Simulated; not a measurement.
# GeF+ (singlet): r2SCAN, PBE0 over a scan of the distance Ge1–F2, cc-pVDZ

How well do these functionals follow the top wave-function level for GeF+ (singlet) over a scan of the distance Ge1–F2?

The runs use an electronic-structure code, Gaussian basis; cc-pVDZ, all electrons in the functionals.

Plan: r2SCAN, PBE0, at 1.334 Å; 1.479 Å; 1.676 Å; 1.881 Å; 2.000 Å; 2.304 Å; 2.726 Å; 3.135 Å; 3.614 Å; 4.626 Å; 5.631 Å.

41 further runs of the same task are left out: 18 for a known fault of the program, 20 that didn't finish, 3 set aside as unsound or not needed.

## (1) The geometry

The geometry derives from a PBE0/def2-TZVP stationary point (not a proven minimum). One bond is set to the value named and the two fragments are kept rigid. No spin-orbit coupling is included. The filled d shell of Ge may be among the frozen orbitals whatever the setting's name suggests; the logs give the count.

2 atoms, charge 1, spin multiplicity 1.

Atoms are counted from 1 here; the program's logs count them from 0.

Bond lengths: Ge1–F2 1.676 Å.

No dispersion term is added.

The geometry shown and the zero of energy belong to the point 1.676 Å. The yardstick, RCCSDTQ, and other wave-function levels (R restricted, U unrestricted, valence and pair active spaces) come from earlier runs.

## (2) r2SCAN, 1.334 Å

Input file in.yaml:

```yaml
crystal:
  periodic: [false, false, false]
  atoms:
    - {symbol: Ge, position_ang: [0.000000, 0.000000, 0.000000]}
    - {symbol: F, position_ang: [0.000000, 0.000000, 1.334000]}
basis:
  gaussian: {orbitals: cc-pVDZ}
total_charge: 1
hamiltonian: {xc: {name: r2SCAN}}
output: {forces: true}
```

Started as:

```bash
$ dft run in.yaml --threads 1 --pin off --events-out ev --progress --plain --max-ram 2393MiB
```

The log of the run:

```text
Functional definition: r2SCAN
  name "r2SCAN"
  cite "Furness, Kaplan, Ning, Perdew & Sun, J. Phys. Chem. Lett. 11, 8208 (2020) doi:10.1021/acs.jpclett.0c02405"
  cite "Furness, Kaplan, Ning, Perdew & Sun, J. Phys. Chem. Lett. 11, 9248 (2020) doi:10.1021/acs.jpclett.0c03077"
  parent r2scan
  parameter k0 = 0.174
  parameter k1 = 0.065
  parameter a1 = 4.9479
  exchange = r2scan_x(k0 = k0, k1 = k1, a1 = a1)
  correlation = r2scan_c
463 factors; integrals over basis functions are off by at most 5.3e-4 eV
mean field evaluation 1: about -59205.6745 eV, gradient 9.4e1 eV
mean field evaluation 2: about -59092.1790 eV, gradient 2.4e2 eV
mean field evaluation 4: about -59219.7546 eV, gradient 3.4e0 eV
mean field evaluation 8: about -59219.7786 eV, gradient 1.1e-1 eV
mean field -59219.77863452 eV, -2176.2867242109 hartree, gradient 1.7e-5 eV, S^2 0.000000; 0 other end points of the search recorded, 0 dependent functions left out
the calculation of the forces begins
reference -59219.77864103 eV, -2176.2867244503 hartree; 20, 20 occupied and 21, 21 virtual orbitals, 463 factors
Total energy: -59219.77864103 eV, -2176.2867244503 hartree
Atom 0 at     0.000000     0.000000     0.000000 Å, force    -0.000000    -0.000000   -37.931587 eV/Å
Atom 1 at     0.000000     0.000000     1.334000 Å, force    -0.000000     0.000000    37.931587 eV/Å
Dipole moment:    -0.000000     0.000000    -0.217880 e Å
```

Wall time 1.8 s (1 thread of Intel Xeon Platinum 8259CL at 2.50GHz, shared host).

## (3) r2SCAN, 1.479 Å

Input file in.yaml:

```yaml
crystal:
  periodic: [false, false, false]
  atoms:
    - {symbol: Ge, position_ang: [0.000000, 0.000000, 0.000000]}
    - {symbol: F, position_ang: [0.000000, 0.000000, 1.479000]}
basis:
  gaussian: {orbitals: cc-pVDZ}
total_charge: 1
hamiltonian: {xc: {name: r2SCAN}}
```

The command is unchanged.

The log of the run:

```text
Functional definition: r2SCAN
  name "r2SCAN"
  cite "Furness, Kaplan, Ning, Perdew & Sun, J. Phys. Chem. Lett. 11, 8208 (2020) doi:10.1021/acs.jpclett.0c02405"
  cite "Furness, Kaplan, Ning, Perdew & Sun, J. Phys. Chem. Lett. 11, 9248 (2020) doi:10.1021/acs.jpclett.0c03077"
  parent r2scan
  parameter k0 = 0.174
  parameter k1 = 0.065
  parameter a1 = 4.9479
  exchange = r2scan_x(k0 = k0, k1 = k1, a1 = a1)
  correlation = r2scan_c
463 factors; integrals over basis functions are off by at most 7.2e-4 eV
mean field evaluation 1: about -59208.6914 eV, gradient 9.4e1 eV
mean field evaluation 2: about -59039.3235 eV, gradient 2.5e2 eV
mean field evaluation 4: about -59223.3664 eV, gradient 3.8e0 eV
mean field evaluation 8: about -59223.4109 eV, gradient 1.5e-1 eV
mean field -59223.41094433 eV, -2176.4202091343 hartree, gradient 3.3e-5 eV, S^2 0.000000; 0 other end points of the search recorded, 0 dependent functions left out
reference -59223.41095094 eV, -2176.4202093773 hartree; 20, 20 occupied and 21, 21 virtual orbitals, 463 factors
Total energy: -59223.41095094 eV, -2176.4202093773 hartree
```

It took 1.3 s on 1 thread of Intel Xeon Platinum 8259CL at 2.50GHz, shared host.

## (4) r2SCAN, 1.676 Å

Input file in.yaml:

```yaml
crystal:
  periodic: [false, false, false]
  atoms:
    - {symbol: Ge, position_ang: [0.000000, 0.000000, 0.000000]}
    - {symbol: F, position_ang: [0.000000, 0.000000, 1.676300]}
basis:
  gaussian: {orbitals: cc-pVDZ}
total_charge: 1
hamiltonian: {xc: {name: r2SCAN}}
output: {forces: true}
```

Launched as before.

The log of the run, cut to the lines that bear on the results:

```text
Functional definition: r2SCAN
  name "r2SCAN"
  cite "Furness, Kaplan, Ning, Perdew & Sun, J. Phys. Chem. Lett. 11, 8208 (2020) doi:10.1021/acs.jpclett.0c02405"
  cite "Furness, Kaplan, Ning, Perdew & Sun, J. Phys. Chem. Lett. 11, 9248 (2020) doi:10.1021/acs.jpclett.0c03077"
  parent r2scan
[...]
460 factors; integrals over basis functions are off by at most 9.0e-4 eV
[...]
mean field -59224.77925280 eV, -2176.4704935433 hartree, gradient 3.9e-6 eV, S^2 0.000000; 0 other end points of the search recorded, 0 dependent functions left out
[...]
reference -59224.77925961 eV, -2176.4704937935 hartree; 20, 20 occupied and 21, 21 virtual orbitals, 460 factors
Total energy: -59224.77925961 eV, -2176.4704937935 hartree
Atom 0 at     0.000000     0.000000     0.000000 Å, force     0.000000     0.000000    -1.165874 eV/Å
Atom 1 at     0.000000     0.000000     1.676300 Å, force     0.000000    -0.000000     1.165874 eV/Å
Dipole moment:     0.000000    -0.000000    -0.563281 e Å
```

Wall time 1.6 s (1 thread of Intel Xeon Platinum 8259CL at 2.50GHz, shared host).

## (5) r2SCAN, 1.881 Å

Changes to in.yaml since step 4:

```diff
@@ -4,3 +4,3 @@
     - {symbol: Ge, position_ang: [0.000000, 0.000000, 0.000000]}
-    - {symbol: F, position_ang: [0.000000, 0.000000, 1.676300]}
+    - {symbol: F, position_ang: [0.000000, 0.000000, 1.881000]}
 basis:
```

Same command.

The log of the run, cut to the lines that bear on the results:

```text
Functional definition: r2SCAN
  name "r2SCAN"
  cite "Furness, Kaplan, Ning, Perdew & Sun, J. Phys. Chem. Lett. 11, 8208 (2020) doi:10.1021/acs.jpclett.0c02405"
  cite "Furness, Kaplan, Ning, Perdew & Sun, J. Phys. Chem. Lett. 11, 9248 (2020) doi:10.1021/acs.jpclett.0c03077"
  parent r2scan
[...]
458 factors; integrals over basis functions are off by at most 8.9e-4 eV
[...]
mean field -59224.39871425 eV, -2176.4565090093 hartree, gradient 1.1e-6 eV, S^2 0.000000; 0 other end points of the search recorded, 0 dependent functions left out
[...]
reference -59224.39872124 eV, -2176.4565092665 hartree; 20, 20 occupied and 21, 21 virtual orbitals, 458 factors
Total energy: -59224.39872124 eV, -2176.4565092665 hartree
Atom 0 at     0.000000     0.000000     0.000000 Å, force     0.000000    -0.000000     3.953569 eV/Å
Atom 1 at     0.000000     0.000000     1.881000 Å, force    -0.000000     0.000000    -3.953569 eV/Å
Dipole moment:    -0.000000    -0.000000    -0.759514 e Å
```

Run time: 1.7 s. Hardware: 1 thread of Intel Xeon Platinum 8259CL at 2.50GHz, shared host.

From 1.676 Å: +0.381 eV.

## (6) r2SCAN, 2.000 Å

Changes to in.yaml since step 5:

```diff
@@ -4,3 +4,3 @@
     - {symbol: Ge, position_ang: [0.000000, 0.000000, 0.000000]}
-    - {symbol: F, position_ang: [0.000000, 0.000000, 1.881000]}
+    - {symbol: F, position_ang: [0.000000, 0.000000, 2.000000]}
 basis:
```

Launched as before.

The log of the run, cut to the lines that bear on the results:

```text
Functional definition: r2SCAN
  name "r2SCAN"
  cite "Furness, Kaplan, Ning, Perdew & Sun, J. Phys. Chem. Lett. 11, 8208 (2020) doi:10.1021/acs.jpclett.0c02405"
  cite "Furness, Kaplan, Ning, Perdew & Sun, J. Phys. Chem. Lett. 11, 9248 (2020) doi:10.1021/acs.jpclett.0c03077"
  parent r2scan
[...]
458 factors; integrals over basis functions are off by at most 8.5e-4 eV
[...]
mean field -59223.85490819 eV, -2176.4365245051 hartree, gradient 1.5e-6 eV, S^2 0.000000; 0 other end points of the search recorded, 0 dependent functions left out
[...]
reference -59223.85491523 eV, -2176.4365247641 hartree; 20, 20 occupied and 21, 21 virtual orbitals, 458 factors
Total energy: -59223.85491523 eV, -2176.4365247641 hartree
Atom 0 at     0.000000     0.000000     0.000000 Å, force     0.000000    -0.000000     5.033794 eV/Å
Atom 1 at     0.000000     0.000000     2.000000 Å, force    -0.000000     0.000000    -5.033794 eV/Å
Dipole moment:    -0.000000     0.000000    -0.862723 e Å
```

Run time: 1.6 s. Hardware: 1 thread of Intel Xeon Platinum 8259CL at 2.50GHz, shared host.

From 1.676 Å: +0.924 eV.

## (7) r2SCAN, 2.304 Å

Input file in.yaml:

```yaml
crystal:
  periodic: [false, false, false]
  atoms:
    - {symbol: Ge, position_ang: [0.000000, 0.000000, 0.000000]}
    - {symbol: F, position_ang: [0.000000, 0.000000, 2.304000]}
basis:
  gaussian: {orbitals: cc-pVDZ}
total_charge: 1
magnetization: {spin_polarized: true, initial_magnetization: 0}
hamiltonian: {xc: {name: r2SCAN}}
```

The command is unchanged.

The log of the run:

```text
Functional definition: r2SCAN
  name "r2SCAN"
  cite "Furness, Kaplan, Ning, Perdew & Sun, J. Phys. Chem. Lett. 11, 8208 (2020) doi:10.1021/acs.jpclett.0c02405"
  cite "Furness, Kaplan, Ning, Perdew & Sun, J. Phys. Chem. Lett. 11, 9248 (2020) doi:10.1021/acs.jpclett.0c03077"
  parent r2scan
  parameter k0 = 0.174
  parameter k1 = 0.065
  parameter a1 = 4.9479
  exchange = r2scan_x(k0 = k0, k1 = k1, a1 = a1)
  correlation = r2scan_c
458 factors; integrals over basis functions are off by at most 1.0e-3 eV
mean field evaluation 1: about -59201.7548 eV, gradient 7.1e1 eV
mean field evaluation 2: about -58901.2557 eV, gradient 1.4e2 eV
mean field evaluation 4: about -59206.9593 eV, gradient 6.4e1 eV
mean field evaluation 8: about -59222.2283 eV, gradient 1.1e0 eV
mean field evaluation 16: about -59222.2376 eV, gradient 2.7e-4 eV
mean field -59222.23758374 eV, -2176.3770889280 hartree, gradient 2.0e-5 eV, S^2 0.000000; 2 other end points of the search recorded, 0 dependent functions left out
reference -59222.23759225 eV, -2176.3770892409 hartree; 20, 20 occupied and 21, 21 virtual orbitals, 458 factors
Total energy: -59222.23759225 eV, -2176.3770892409 hartree
```

Run time: 2.4 s. Hardware: 1 thread of Intel Xeon Platinum 8259CL at 2.50GHz, shared host.

From the report: ⟨S²⟩ of the determinant 0.000 (pure singlet: 0.00).

From 1.676 Å: +2.542 eV.

## (8) r2SCAN, 2.726 Å

Changes to in.yaml since step 7:

```diff
@@ -4,3 +4,3 @@
     - {symbol: Ge, position_ang: [0.000000, 0.000000, 0.000000]}
-    - {symbol: F, position_ang: [0.000000, 0.000000, 2.304000]}
+    - {symbol: F, position_ang: [0.000000, 0.000000, 2.726000]}
 basis:
```

Launched as before.

The log of the run, cut to the lines that bear on the results:

```text
Functional definition: r2SCAN
  name "r2SCAN"
  cite "Furness, Kaplan, Ning, Perdew & Sun, J. Phys. Chem. Lett. 11, 8208 (2020) doi:10.1021/acs.jpclett.0c02405"
  cite "Furness, Kaplan, Ning, Perdew & Sun, J. Phys. Chem. Lett. 11, 9248 (2020) doi:10.1021/acs.jpclett.0c03077"
  parent r2scan
[...]
460 factors; integrals over basis functions are off by at most 1.0e-3 eV
[...]
mean field -59220.37416680 eV, -2176.3086096184 hartree, gradient 4.3e-6 eV, S^2 0.247569; 8 other end points of the search recorded, 0 dependent functions left out
reference -59220.37417549 eV, -2176.3086099380 hartree; 20, 20 occupied and 21, 21 virtual orbitals, 460 factors
Total energy: -59220.37417549 eV, -2176.3086099380 hartree
```

Wall time 16 s (1 thread of Intel Xeon Platinum 8259CL at 2.50GHz, shared host).

From the report: ⟨S²⟩ of the determinant 0.248 (pure singlet: 0.00).

From 1.676 Å: +4.405 eV.

## (9) r2SCAN, 3.135 Å

Changes to in.yaml since step 8:

```diff
@@ -4,3 +4,3 @@
     - {symbol: Ge, position_ang: [0.000000, 0.000000, 0.000000]}
-    - {symbol: F, position_ang: [0.000000, 0.000000, 2.726000]}
+    - {symbol: F, position_ang: [0.000000, 0.000000, 3.135000]}
 basis:
```

Launched as before.

The log of the run, cut to the lines that bear on the results:

```text
Functional definition: r2SCAN
  name "r2SCAN"
  cite "Furness, Kaplan, Ning, Perdew & Sun, J. Phys. Chem. Lett. 11, 8208 (2020) doi:10.1021/acs.jpclett.0c02405"
  cite "Furness, Kaplan, Ning, Perdew & Sun, J. Phys. Chem. Lett. 11, 9248 (2020) doi:10.1021/acs.jpclett.0c03077"
  parent r2scan
[...]
459 factors; integrals over basis functions are off by at most 8.1e-4 eV
[...]
mean field -59219.53883851 eV, -2176.2779118701 hartree, gradient 2.0e-6 eV, S^2 0.831959; 20 other end points of the search recorded, 0 dependent functions left out
reference -59219.53884723 eV, -2176.2779121906 hartree; 20, 20 occupied and 21, 21 virtual orbitals, 459 factors
Total energy: -59219.53884723 eV, -2176.2779121906 hartree
```

Wall time 38 s (1 thread of Intel Xeon Platinum 8259CL at 2.50GHz, shared host).

From the report: ⟨S²⟩ of the determinant 0.832 (pure singlet: 0.00). The determinant is far from a pure spin state, so its energy mixes those of several spin states (harmless only where they are near-degenerate, as at dissociation).

From 1.676 Å: +5.240 eV.

## (10) r2SCAN, 3.614 Å

Changes to in.yaml since step 9:

```diff
@@ -4,3 +4,3 @@
     - {symbol: Ge, position_ang: [0.000000, 0.000000, 0.000000]}
-    - {symbol: F, position_ang: [0.000000, 0.000000, 3.135000]}
+    - {symbol: F, position_ang: [0.000000, 0.000000, 3.614000]}
 basis:
```

Same command.

The log of the run, cut to the lines that bear on the results:

```text
Functional definition: r2SCAN
  name "r2SCAN"
  cite "Furness, Kaplan, Ning, Perdew & Sun, J. Phys. Chem. Lett. 11, 8208 (2020) doi:10.1021/acs.jpclett.0c02405"
  cite "Furness, Kaplan, Ning, Perdew & Sun, J. Phys. Chem. Lett. 11, 9248 (2020) doi:10.1021/acs.jpclett.0c03077"
  parent r2scan
[...]
459 factors; integrals over basis functions are off by at most 1.5e-4 eV
[...]
mean field -59219.26893855 eV, -2176.2679932294 hartree, gradient 4.1e-7 eV, S^2 0.984344; 19 other end points of the search recorded, 0 dependent functions left out
reference -59219.26894750 eV, -2176.2679935585 hartree; 20, 20 occupied and 21, 21 virtual orbitals, 459 factors
Total energy: -59219.26894750 eV, -2176.2679935585 hartree
```

Run time: 30 s. Hardware: 1 thread of Intel Xeon Platinum 8259CL at 2.50GHz, shared host.

From the report: ⟨S²⟩ of the determinant 0.984 (pure singlet: 0.00). The determinant is far from a pure spin state, so its energy mixes those of several spin states (harmless only where they are near-degenerate, as at dissociation).

From 1.676 Å: +5.510 eV.

## (11) r2SCAN, 4.626 Å

Changes to in.yaml since step 10:

```diff
@@ -4,3 +4,3 @@
     - {symbol: Ge, position_ang: [0.000000, 0.000000, 0.000000]}
-    - {symbol: F, position_ang: [0.000000, 0.000000, 3.614000]}
+    - {symbol: F, position_ang: [0.000000, 0.000000, 4.626000]}
 basis:
```

The command is unchanged.

The log of the run, cut to the lines that bear on the results:

```text
Functional definition: r2SCAN
  name "r2SCAN"
  cite "Furness, Kaplan, Ning, Perdew & Sun, J. Phys. Chem. Lett. 11, 8208 (2020) doi:10.1021/acs.jpclett.0c02405"
  cite "Furness, Kaplan, Ning, Perdew & Sun, J. Phys. Chem. Lett. 11, 9248 (2020) doi:10.1021/acs.jpclett.0c03077"
  parent r2scan
[...]
456 factors; integrals over basis functions are off by at most 2.8e-4 eV
[...]
mean field -59219.15021755 eV, -2176.2636303132 hartree, gradient 2.7e-6 eV, S^2 1.006318; 15 other end points of the search recorded, 0 dependent functions left out
reference -59219.15022675 eV, -2176.2636306514 hartree; 20, 20 occupied and 21, 21 virtual orbitals, 456 factors
Total energy: -59219.15022675 eV, -2176.2636306514 hartree
```

Run time: 51 s. Hardware: 1 thread of Intel Xeon Platinum 8259CL at 2.50GHz, shared host.

From the report: ⟨S²⟩ of the determinant 1.006 (pure singlet: 0.00). The determinant is far from a pure spin state, so its energy mixes those of several spin states (harmless only where they are near-degenerate, as at dissociation).

From 1.676 Å: +5.629 eV.

## (12) r2SCAN, 5.631 Å

Changes to in.yaml since step 11:

```diff
@@ -4,3 +4,3 @@
     - {symbol: Ge, position_ang: [0.000000, 0.000000, 0.000000]}
-    - {symbol: F, position_ang: [0.000000, 0.000000, 4.626000]}
+    - {symbol: F, position_ang: [0.000000, 0.000000, 5.631000]}
 basis:
```

The command is unchanged.

The log of the run, cut to the lines that bear on the results:

```text
Functional definition: r2SCAN
  name "r2SCAN"
  cite "Furness, Kaplan, Ning, Perdew & Sun, J. Phys. Chem. Lett. 11, 8208 (2020) doi:10.1021/acs.jpclett.0c02405"
  cite "Furness, Kaplan, Ning, Perdew & Sun, J. Phys. Chem. Lett. 11, 9248 (2020) doi:10.1021/acs.jpclett.0c03077"
  parent r2scan
[...]
456 factors; integrals over basis functions are off by at most 1.1e-4 eV
[...]
mean field -59219.13254637 eV, -2176.2629809095 hartree, gradient 9.0e-7 eV, S^2 1.006034; 18 other end points of the search recorded, 0 dependent functions left out
reference -59219.13255631 eV, -2176.2629812748 hartree; 20, 20 occupied and 21, 21 virtual orbitals, 456 factors
Total energy: -59219.13255631 eV, -2176.2629812748 hartree
```

Wall time 60 s (1 thread of Intel Xeon Platinum 8259CL at 2.50GHz, shared host).

From the report: ⟨S²⟩ of the determinant 1.006 (pure singlet: 0.00). The determinant is far from a pure spin state, so its energy mixes those of several spin states (harmless only where they are near-degenerate, as at dissociation).

From 1.676 Å: +5.647 eV.

## (13) PBE0, 1.334 Å

Input file in.yaml:

```yaml
crystal:
  periodic: [false, false, false]
  atoms:
    - {symbol: Ge, position_ang: [0.000000, 0.000000, 0.000000]}
    - {symbol: F, position_ang: [0.000000, 0.000000, 1.334000]}
basis:
  gaussian: {orbitals: cc-pVDZ}
total_charge: 1
hamiltonian: {xc: {name: PBE0}}
output: {forces: true, orbitals: {seedname: orbitals}}
```

Launched as before.

The log of the run, cut to the lines that bear on the results:

```text
Functional definition: PBE0
  name "PBE0"
  cite "Adamo & Barone, J. Chem. Phys. 110, 6158 (1999) doi:10.1063/1.478522"
  cite "Perdew, Burke & Ernzerhof, Phys. Rev. Lett. 77, 3865 (1996) doi:10.1103/PhysRevLett.77.3865"
  parent pbe
[...]
463 factors; integrals over basis functions are off by at most 5.3e-4 eV
[...]
mean field -59211.60653838 eV, -2175.9864052170 hartree, gradient 2.2e-5 eV, S^2 0.000000; 0 other end points of the search recorded, 0 dependent functions left out
[...]
reference -59211.60655492 eV, -2175.9864058250 hartree; 20, 20 occupied and 21, 21 virtual orbitals, 463 factors
Total energy: -59211.60655492 eV, -2175.9864058250 hartree
Atom 0 at     0.000000     0.000000     0.000000 Å, force    -0.000000     0.000000   -37.945893 eV/Å
Atom 1 at     0.000000     0.000000     1.334000 Å, force     0.000000    -0.000000    37.945893 eV/Å
Dipole moment:    -0.000000     0.000000    -0.234367 e Å
```

Run time: 1.2 s. Hardware: 1 thread of Intel Xeon Platinum 8259CL at 2.50GHz, shared host.

The fields below are evaluated on a grid from the run's orbitals.

Frontier orbitals at PBE0/cc-pVDZ, with the share of their density that lies nearest to each atom:

```
orbital  energy (eV)            lies on
   HOMO       -17.32  Ge1 85 %; F2 15 %
   LUMO        -9.11  Ge1 87 %; F2 13 %
```

ELF in a plane through or near 2 of the atoms.

Values, 10 rows by 14 columns:
```
0.00 0.00 0.00 0.00 0.00 0.01 0.00 0.00 0.00 0.00 0.00 0.00 0.00 0.00
0.00 0.00 0.03 0.28 0.50 0.42 0.07 0.01 0.00 0.00 0.00 0.00 0.00 0.00
0.00 0.01 0.50 0.91 0.92 0.70 0.17 0.06 0.06 0.06 0.01 0.00 0.00 0.00
0.00 0.27 0.98 0.97 0.72 0.37 0.21 0.34 0.54 0.50 0.20 0.03 0.00 0.00
0.02 0.65 0.99 0.87 0.32 0.54 0.38 0.55 0.77 0.86 0.51 0.12 0.00 0.00
0.02 0.71 0.99 0.84 0.32 0.53 0.63 0.56 0.25 0.84 0.58 0.15 0.00 0.00
0.01 0.50 0.99 0.92 0.49 0.24 0.16 0.47 0.77 0.74 0.36 0.07 0.00 0.00
0.00 0.08 0.89 0.98 0.88 0.59 0.22 0.19 0.25 0.22 0.07 0.01 0.00 0.00
0.00 0.00 0.28 0.76 0.86 0.67 0.14 0.03 0.02 0.02 0.00 0.00 0.00 0.00
0.00 0.00 0.00 0.02 0.08 0.09 0.02 0.00 0.00 0.00 0.00 0.00 0.00 0.00
```
The map spans 6.5 Å across and 5.2 Å up, centred on the molecule. Atoms in the plane (x, y in Å): Ge1 (-0.7, 0.0), F2 (0.7, 0.0).

On the surface of density 0.002 e/bohr³ the electrostatic potential runs from 4.72 V near F2 to 9.05 V near Ge1.

## (14) PBE0, 1.479 Å

Input file in.yaml:

```yaml
crystal:
  periodic: [false, false, false]
  atoms:
    - {symbol: Ge, position_ang: [0.000000, 0.000000, 0.000000]}
    - {symbol: F, position_ang: [0.000000, 0.000000, 1.479000]}
basis:
  gaussian: {orbitals: cc-pVDZ}
total_charge: 1
hamiltonian: {xc: {name: PBE0}}
output: {orbitals: {seedname: orbitals}}
```

Same command.

The log of the run:

```text
Functional definition: PBE0
  name "PBE0"
  cite "Adamo & Barone, J. Chem. Phys. 110, 6158 (1999) doi:10.1063/1.478522"
  cite "Perdew, Burke & Ernzerhof, Phys. Rev. Lett. 77, 3865 (1996) doi:10.1103/PhysRevLett.77.3865"
  parent pbe
  parameter a = 0.25
  parameter kappa = 0.804
  parameter beta = 0.06672455060314922
  exchange = (1 - a)*pbe_x(kappa = kappa, mu = beta*pi^2/3) + a*exact_x
  correlation = pbe_c(beta = beta)
463 factors; integrals over basis functions are off by at most 7.2e-4 eV
mean field evaluation 1: about -59201.8886 eV, gradient 9.0e1 eV
mean field evaluation 2: about -59090.7136 eV, gradient 2.3e2 eV
mean field evaluation 4: about -59215.2188 eV, gradient 2.1e0 eV
mean field evaluation 8: about -59215.2439 eV, gradient 1.3e-1 eV
mean field -59215.24388154 eV, -2176.1200751126 hartree, gradient 5.7e-5 eV, S^2 0.000000; 0 other end points of the search recorded, 0 dependent functions left out
reference -59215.24389834 eV, -2176.1200757302 hartree; 20, 20 occupied and 21, 21 virtual orbitals, 463 factors
Total energy: -59215.24389834 eV, -2176.1200757302 hartree
```

It took 0.87 s on 1 thread of Intel Xeon Platinum 8259CL at 2.50GHz, shared host.

(Part 1 of 2 ends here.)
